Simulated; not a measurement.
# A two-dimensional sheet of Sc₂C: thickness against lattice constant, part 2 of 2

How does the energy of a two-dimensional sheet of Sc₂C (3 atoms in the cell) change over two coordinates at once? A grid of runs gives the map.

DFT PBE+D3(BJ), scalar-relativistic, plane waves, PAW. The steps go on from the part before.

### Step 7. Point (3.372 Å, 2.396 Å)

input.yaml reads:

```yaml
crystal:
  lattice:
    - [3.372, 0.0, 0.0]
    - [-1.686, 2.9202376615, 0.0]
    - [0.0, 0.0, 30.9232404882]
  atoms:
    - { symbol: Sc, position: [0.3333333333, 0.6666666667, 0.4612589114] }
    - { symbol: C, position: [0.0, 0.0, 0.5] }
    - { symbol: Sc, position: [0.6666666667, 0.3333333333, 0.5387410886] }
  periodic: [true, true, false]
basis:
  ecutwfc: 420
kpoints:
  mp_grid: { grid: [15, 15, 1] }
hamiltonian:
  xc: pbe
  dispersion: d3bj
scf:
  occupations: { method: gaussian, width: 0.1 }
output:
  forces: true
  stress: true
  eigenvalues: true
```

On the command line:

```sh
> dft run input.yaml --threads 1 --pin off --max-ram 3072MiB --backend cpu --events-out ev --progress --plain --runs-dir out
```

What it wrote, shortened:

```text
[...]
SCF converged after 8 iterations
Free energy (F): -4523.313247 eV
[...]
E sigma→0 (E₀):  -4523.303485 eV
Entropy (-TS):   -0.019523 eV (-6.508 meV/atom)
Fermi energy:    -4.035879 eV
[...]
--- Forces (eV/Å), atoms counted from 1 ---
  atom   1  Sc    -0.00000000    -0.00000000     0.18404818
  atom   2  C     -0.00000000     0.00000000     0.00000000
  atom   3  Sc    -0.00000000     0.00000000    -0.18404818
[...]
--- 2D stress c σ (N/m, compression-positive) ---
       -2.934057      -0.000000      -0.000000
        0.000000      -2.934057       0.000000
        0.000000       0.000000       0.000000
  P = ½ c Tr σ = -2.9341 N/m
--- Band table (eV; the first three rows and the last of 27) ---
  k-point 0: bands = ["-53.4434", "-53.3822", "-32.3328", "-32.0008", "-31.9358", "-31.9358", "-31.8840", "-31.8840", "-14.2349", "-8.3134", "-5.8116", "-5.8116", "-5.0874", "-4.3686", "-2.5964", "-2.5834", "-2.5834"]
[...]
```

Wall time 3.4 s (1 thread of AMD EPYC 9R45 (Zen 5), shared host); peak memory 0.57 GiB.

Read from this run: work function 4.04 eV.

### Step 8. Point (3.197 Å, 2.438 Å)

input.yaml reads:

```yaml
crystal:
  lattice:
    - [3.197, 0.0, 0.0]
    - [-1.5985, 2.7686832159, 0.0]
    - [0.0, 0.0, 30.9232404882]
  atoms:
    - { symbol: Sc, position: [0.3333333333, 0.6666666667, 0.4605798105] }
    - { symbol: C, position: [0.0, 0.0, 0.5] }
    - { symbol: Sc, position: [0.6666666667, 0.3333333333, 0.5394201895] }
  periodic: [true, true, false]
basis:
  ecutwfc: 420
kpoints:
  mp_grid: { grid: [15, 15, 1] }
hamiltonian:
  xc: pbe
  dispersion: d3bj
scf:
  occupations: { method: gaussian, width: 0.1 }
output:
  forces: true
  stress: true
  eigenvalues: true
  write_density: true
  write_potential: true
  elf: true
  volumetric_format: npy
```

On the command line:

```sh
> dft run input.yaml --threads 1 --pin off --max-ram 3072MiB --backend cpu --events-out ev --progress --plain --runs-dir out
```

What it wrote, shortened:

```text
[...]
WARN: The input density's exchange-correlation potential varies sharply where the density is thin. Do not read a vacuum level from v_tot or v_xc, or from such a field of the output density. On a cell that repeats whose density bears no net charge and no dipole along the vacuum's axis use [...]
SCF converged after 8 iterations
Free energy (F): -4523.294490 eV
[...]
E sigma→0 (E₀):  -4523.287054 eV
Entropy (-TS):   -0.014873 eV (-4.958 meV/atom)
Fermi energy:    -4.178482 eV
[...]
--- Forces (eV/Å), atoms counted from 1 ---
  atom   1  Sc    -0.00000000     0.00000000    -0.48163056
  atom   2  C      0.00000000     0.00000000     0.00000000
  atom   3  Sc     0.00000000    -0.00000000     0.48163056
[...]
--- 2D stress c σ (N/m, compression-positive) ---
        4.342659       0.000000       0.000000
        0.000000       4.342659       0.000000
        0.000000       0.000000       0.000000
  P = ½ c Tr σ = 4.3427 N/m
--- Band table (eV; the first three rows and the last of 27) ---
  k-point 0: bands = ["-53.2000", "-53.1274", "-32.1410", "-31.7229", "-31.6458", "-31.6458", "-31.5986", "-31.5986", "-14.5114", "-8.7142", "-5.7588", "-5.7588", "-5.2949", "-4.5670", "-2.9255", "-2.4119", "-2.4119"]
[...]
```

It took 4.1 s on 1 thread of AMD EPYC 9R45 (Zen 5), shared host; peak memory 0.55 GiB.

Read from this run: work function 4.18 eV.

Density in a lattice plane of the grid's cell (edges 3.20 and 30.92 Å, at 0.000 of the third edge), which holds C.

Ten even steps from ' ' (0.00 e/Å³) to '@' (1.68 e/Å³):
```
            
            
            
            
            
            
            
            
    ..::..  
@@##::..::##
    ..::..  
            
            
            
            
            
            
            
            
            
```
Columns run along the first of these edges and rows up along the second, over one cell in 6 and 20 even steps from the bottom left corner. Atoms in the plane (fractional): C at (0.00, 0.50).

ELF in the same plane.

Values, 12 rows by 6 columns:
```
0.00 0.00 0.00 0.00 0.00 0.00
0.00 0.00 0.00 0.00 0.00 0.00
0.00 0.00 0.00 0.00 0.00 0.00
0.04 0.04 0.04 0.04 0.04 0.04
0.66 0.52 0.25 0.15 0.25 0.52
0.02 0.71 0.63 0.16 0.63 0.71
0.66 0.52 0.25 0.15 0.25 0.52
0.04 0.04 0.04 0.04 0.04 0.04
0.00 0.00 0.00 0.00 0.00 0.00
0.00 0.00 0.00 0.00 0.00 0.00
0.00 0.00 0.00 0.00 0.00 0.00
0.00 0.00 0.00 0.00 0.00 0.00
```
Columns run along the first of these edges and rows up along the second, over one cell in 6 and 12 even steps from the bottom left corner. Atoms in the plane (fractional): C at (0.00, 0.50).

Both are smooth fields of the valence electrons: close to the nuclei they are not physical.

The highest ELF values outside the cores: 0.82 in the shell around C, 0.8 Å from C; 0.69 outside the outer layer, 2.5 Å from Sc.

### Step 9. Grid point (3.284 Å, 2.353 Å)

input.yaml reads:

```yaml
crystal:
  lattice:
    - [3.284, 0.0, 0.0]
    - [-1.642, 2.844027426, 0.0]
    - [0.0, 0.0, 30.9232404882]
  atoms:
    - { symbol: Sc, position: [0.3333333333, 0.6666666667, 0.4619541813] }
    - { symbol: C, position: [0.0, 0.0, 0.5] }
    - { symbol: Sc, position: [0.6666666667, 0.3333333333, 0.5380458187] }
  periodic: [true, true, false]
basis:
  ecutwfc: 420
kpoints:
  mp_grid: { grid: [15, 15, 1] }
hamiltonian:
  xc: pbe
  dispersion: d3bj
scf:
  occupations: { method: gaussian, width: 0.1 }
output:
  forces: true
  stress: true
  eigenvalues: true
```

On the command line:

```sh
> dft run input.yaml --threads 1 --pin off --max-ram 3072MiB --backend cpu --events-out ev --progress --plain --runs-dir out
```

What it wrote, shortened:

```text
Warning: RAYON_NUM_THREADS=1 ignored (pool sized by the plan → 1); use --threads N
[...]
[... 4 set-up lines as earlier in the session ...]
[...]
Crystal: 3 atoms, lattice volume = 288.816 Å³
Basis set: ecut = 420 eV, 5731 PW (Γ), exchange–correlation on 48×48×432 points (8 copies of the dense FFT grid, shifted against one another)
Bands: 17, of which v1, the nominal top of the filled ones, is band 13 counted from 1 (12 counted from 0)
[... 2 set-up lines as earlier in the session ...]
k-points: 27 of 225
[...]
SCF iter   1: F=—  HF=-4523.336407 eV  |F-HF|=—  |Δ(HF+E_count)|=         —  Δρ=2.83e-3  dr2=6.49e-2  ethr=1.77e-3  ⟨swp⟩=8.6  Hψ=2981  notcnv=0
[...]
SCF iter   8: F=-4523.331290 eV  HF=-4523.331290 eV  |F-HF|=1.79e-7  |Δ(HF+E_count)|=   2.85e-7  Δρ=2.84e-6  dr2=2.53e-8  ethr=3.85e-10  ⟨swp⟩=10.4  Hψ=2700  notcnv=0
[...]
SCF converged after 8 iterations
Free energy (F): -4523.331290 eV
[...]
E sigma→0 (E₀):  -4523.322149 eV
Entropy (-TS):   -0.018282 eV (-6.094 meV/atom)
Fermi energy:    -4.103627 eV
[...]
--- Forces (eV/Å), atoms counted from 1 ---
  atom   1  Sc    -0.00000000     0.00000000    -0.62975661
  atom   2  C      0.00000000     0.00000000     0.00000000
  atom   3  Sc     0.00000000    -0.00000000     0.62975661
[...]
--- 2D stress c σ (N/m, compression-positive) ---
        1.427458      -0.000000       0.000000
        0.000000       1.427458       0.000000
        0.000000       0.000000       0.000000
  P = ½ c Tr σ = 1.4275 N/m
--- Band table (eV; the first three rows and the last of 27) ---
  k-point 0: bands = ["-53.2634", "-53.1825", "-32.2113", "-31.7911", "-31.7402", "-31.7402", "-31.6788", "-31.6788", "-14.4085", "-8.5572", "-5.9547", "-5.9547", "-5.1402", "-4.4796", "-2.5920", "-2.5255", "-2.5255"]
[...]
```

It took 3.3 s on 1 thread of AMD EPYC 9R45 (Zen 5), shared host; peak memory 0.56 GiB.

Read from this run: work function 4.10 eV.

### Step 10. The run at (3.284 Å, 2.438 Å)

input.yaml, as its differences from that of step 9:

```diff
@@ -6,5 +6,5 @@
   atoms:
-    - { symbol: Sc, position: [0.3333333333, 0.6666666667, 0.4619541813] }
+    - { symbol: Sc, position: [0.3333333333, 0.6666666667, 0.4605798105] }
     - { symbol: C, position: [0.0, 0.0, 0.5] }
-    - { symbol: Sc, position: [0.6666666667, 0.3333333333, 0.5380458187] }
+    - { symbol: Sc, position: [0.6666666667, 0.3333333333, 0.5394201895] }
   periodic: [true, true, false]
```

On the command line:

```sh
> dft run input.yaml --threads 1 --pin off --max-ram 3072MiB --backend cpu --events-out ev --progress --plain --runs-dir out
```

What it wrote, shortened:

```text
[...]
SCF converged after 8 iterations
Free energy (F): -4523.358147 eV
[...]
E sigma→0 (E₀):  -4523.350035 eV
Entropy (-TS):   -0.016224 eV (-5.408 meV/atom)
Fermi energy:    -4.114982 eV
[...]
--- Forces (eV/Å), atoms counted from 1 ---
  atom   1  Sc     0.00000000     0.00000000    -0.00010768
  atom   2  C     -0.00000000    -0.00000000     0.00000000
  atom   3  Sc    -0.00000000    -0.00000000     0.00010768
[...]
--- 2D stress c σ (N/m, compression-positive) ---
        0.005491       0.000000       0.000000
        0.000000       0.005491       0.000000
        0.000000       0.000000       0.000000
  P = ½ c Tr σ = 0.0055 N/m
--- Band table (eV; the first three rows and the last of 27) ---
  k-point 0: bands = ["-53.3483", "-53.2857", "-32.2507", "-31.8925", "-31.8216", "-31.8216", "-31.7751", "-31.7751", "-14.3742", "-8.5136", "-5.7500", "-5.7500", "-5.2124", "-4.4673", "-2.8060", "-2.4947", "-2.4947"]
[...]
```

Wall time 3.3 s (1 thread of AMD EPYC 9R45 (Zen 5), shared host); peak memory 0.56 GiB.

From the log: work function 4.11 eV.

### Step 11. Energy over the grid

49 points were computed. Energies in meV/atom, from the lowest computed point:

| thickness: height of Sc3 above Sc1, all heights scaled alike (Å) ↓, lattice constant a of the sheet (both vectors scaled alike) (Å) → | 3.153 | 3.197 | 3.240 | 3.284 | 3.328 | 3.372 | 3.416 |
| --- | --- | --- | --- | --- | --- | --- | --- |
| 2.565 | 43 | 24 | 17 | 20 | 33 | 54 | 84 |
| 2.522 | 39 | 18 | 8 | 9 | 19 | 39 | 67 |
| 2.480 | 42 | 17 | 4 | 2 | 10 | 27 | 53 |
| 2.438 | 49 | 21 | 5 | 0 | 5 | 19 | 42 |
| 2.396 | 63 | 31 | 11 | 2 | 4 | 15 | 35 |
| 2.353 | 82 | 46 | 22 | 9 | 7 | 14 | 31 |
| 2.311 | 107 | 65 | 37 | 20 | 13 | 17 | 29 |

The work function of the top face (eV) at each point:

```csv
"thickness: height of Sc3 above Sc1, all heights scaled alike (Å) ↓, lattice constant a of the sheet (both vectors scaled alike) (Å) →",3.153,3.197,3.240,3.284,3.328,3.372,3.416
2.565,4.19,4.17,4.14,4.11,4.08,4.05,4.02
2.522,4.20,4.17,4.14,4.12,4.08,4.05,4.02
2.480,4.20,4.18,4.15,4.12,4.08,4.05,4.01
2.438,4.21,4.18,4.15,4.12,4.08,4.04,4.01
2.396,4.21,4.18,4.15,4.11,4.07,4.04,4.00
2.353,4.21,4.18,4.14,4.10,4.06,4.02,3.98
2.311,4.21,4.17,4.13,4.09,4.05,4.00,3.95
```

### Step 12. Summary of results

What follows sums up all 2 parts.

| quantity | value |
| --- | --- |
| lowest point | (3.284 Å, 2.438 Å) |
| highest computed point | (3.153 Å, 2.311 Å), 107 meV/atom above the lowest |
| lowest point against the relaxed sheet | +0.000 eV |
| work function of the top face (eV) | 3.95 at (3.416 Å, 2.311 Å) to 4.21 at (3.153 Å, 2.353 Å); 4.12 at the lowest point |
| time for all points | 2.7 min on 1 thread, shared host |

What this shows: The lowest computed point is at (3.284 Å, 2.438 Å). The grid shows no other well, apart from its symmetry copies. The highest computed point, (3.153 Å, 2.311 Å), lies 107 meV/atom above the lowest. Round the minimum the valley is somewhat tilted: raising the first coordinate shifts the best value of the second coordinate downwards (coupling k₁₂/√(k₁₁k₂₂) about 0.5).
